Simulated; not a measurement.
# SrNbO3 (100): surface energy and levels

The task, for SrNbO3: cut the (100) surface, relax it and get its surface energy and levels.

Method: DFT PBE, scalar-relativistic, plane waves, PAW.

## (1) The system as given

Symmetry: Pm-3m, No. 221, cubic system. The conventional cell has a = 4.062 Å, b = 4.062 Å, c = 4.062 Å, α = 90.00°, β = 90.00°, γ = 90.00°. Sr (site symmetry m-3m) is surrounded by 12 O at 2.87 Å. Nb (site symmetry m-3m) has 6 O at 2.03 Å as nearest neighbours. O (site symmetry 4/mmm) has 2 Nb at 2.03 Å and 4 Sr at 2.87 Å as nearest neighbours.

As a file:

```cif
data_structure
_symmetry_space_group_name_H-M 'Pm-3m'
_symmetry_Int_Tables_number 221
_cell_length_a 4.0620
_cell_length_b 4.0620
_cell_length_c 4.0620
_cell_angle_alpha 90.000
_cell_angle_beta 90.000
_cell_angle_gamma 90.000
_cell_volume 67.02
loop_
_atom_site_label
_atom_site_type_symbol
_atom_site_symmetry_multiplicity
_atom_site_Wyckoff_symbol
_atom_site_fract_x
_atom_site_fract_y
_atom_site_fract_z
_atom_site_occupancy
Sr1 Sr 1 b 0.50000 0.50000 0.50000 1
Nb1 Nb 1 a 0.00000 0.00000 0.00000 1
O1 O 3 d 0.00000 0.50000 0.00000 1
```

It goes back to an entry of the Materials Project, which need not be the stable form.

It is the result of an earlier relaxation at this level (volume 13.40 Å³/atom; gap on the mesh: none (metal)).

## (2) Bulk reference on the slab's mesh

input.yaml

```yaml
crystal:
  lattice:
    - [4.0620493126, 0.0, 0.0]
    - [0.0, 4.0620493126, 0.0]
    - [0.0, 0.0, 4.0620493126]
  atoms:
    - { symbol: Sr, position: [0.5, 0.5, 0.5] }
    - { symbol: Nb, position: [0.0, 0.0, 0.0] }
    - { symbol: O, position: [0.5, 0.0, 0.0] }
    - { symbol: O, position: [0.0, 0.5, 0.0] }
    - { symbol: O, position: [0.0, 0.0, 0.5] }
basis:
  ecutwfc: 420
kpoints:
  mp_grid: { grid: [9, 9, 9] }
hamiltonian:
  xc: pbe
scf:
  occupations: { method: gaussian, width: 0.1 }
output:
  forces: true
  stress: true
  eigenvalues: true
```

Launch:

```sh
$ dft run input.yaml --threads 2 --pin off --max-ram 5120MiB --backend cpu --events-out ev --progress --plain --runs-dir out
```

What it wrote (excerpt; [...] marks lines left out):

```text
[...]
SCF converged after 8 iterations
Free energy (F): -9805.515775 eV
[...]
E sigma→0 (E₀):  -9805.509127 eV
Entropy (-TS):   -0.013296 eV (-2.659 meV/atom)
Fermi energy:    13.300343 eV
[...]
--- Forces (eV/Å), atoms counted from 1 ---
  atom   1  Sr    -0.00000000     0.00000000    -0.00000000
  atom   2  Nb    -0.00000000     0.00000000     0.00000000
  atom   3  O     -0.00000000    -0.00000000    -0.00000000
  atom   4  O      0.00000000     0.00000000    -0.00000000
  atom   5  O      0.00000000    -0.00000000     0.00000000
[...]
--- Stress (GPa, compression-positive) ---
        0.013761       0.000000       0.000000
        0.000000       0.013761       0.000000
        0.000000       0.000000       0.013761
  P = ⅓ Tr σ = 0.0138 GPa (0.138 kbar)
--- Band table (eV; the first three rows and the last of 35) ---
  k-point 0: bands = ["-43.4714", "-23.2729", "-19.6502", "-19.6502", "-19.6502", "-7.2422", "-6.7144", "-6.7144", "-5.2399", "-5.2399", "-5.2399", "7.5579", "7.5579", "7.5579", "8.6110", "8.6110", "8.6110", "9.2500", "9.2500", "9.2500", "12.0861", "12.0861", "12.0861", "14.8932", [...]
[...]
```

Wall time 0.64 s (2 threads of AMD EPYC 9R45 (Zen 5), shared host); peak memory 0.43 GiB.

The bulk reference has the slab's in-plane cell, mesh and smearing. Its energy with the smearing taken to zero: -1961.1018 eV/atom.

## (3) The (100) slab

Planes are indexed in the bulk's conventional cell (Pm-3m (No. 221)), a = 4.062 Å, b = 4.062 Å, c = 4.062 Å, α = 90.00°, β = 90.00°, γ = 90.00°.

The slab is a (100) slab, 14.2 Å thick as cut, with 15 Å of vacuum; its outer planes are NbO2 (top) and SrO (bottom).

The slab as cut. Its planes from the bottom up:

```
plane  atoms per cell  height over the lowest (Å)
    1             SrO                        0.00
    2            NbO2                        2.03
    3             SrO                        4.06
    4            NbO2                        6.09
    5             SrO                        8.12
    6            NbO2                       10.16
    7             SrO                       12.19
    8            NbO2                       14.22
```

(Continued in part 2 of 3.)
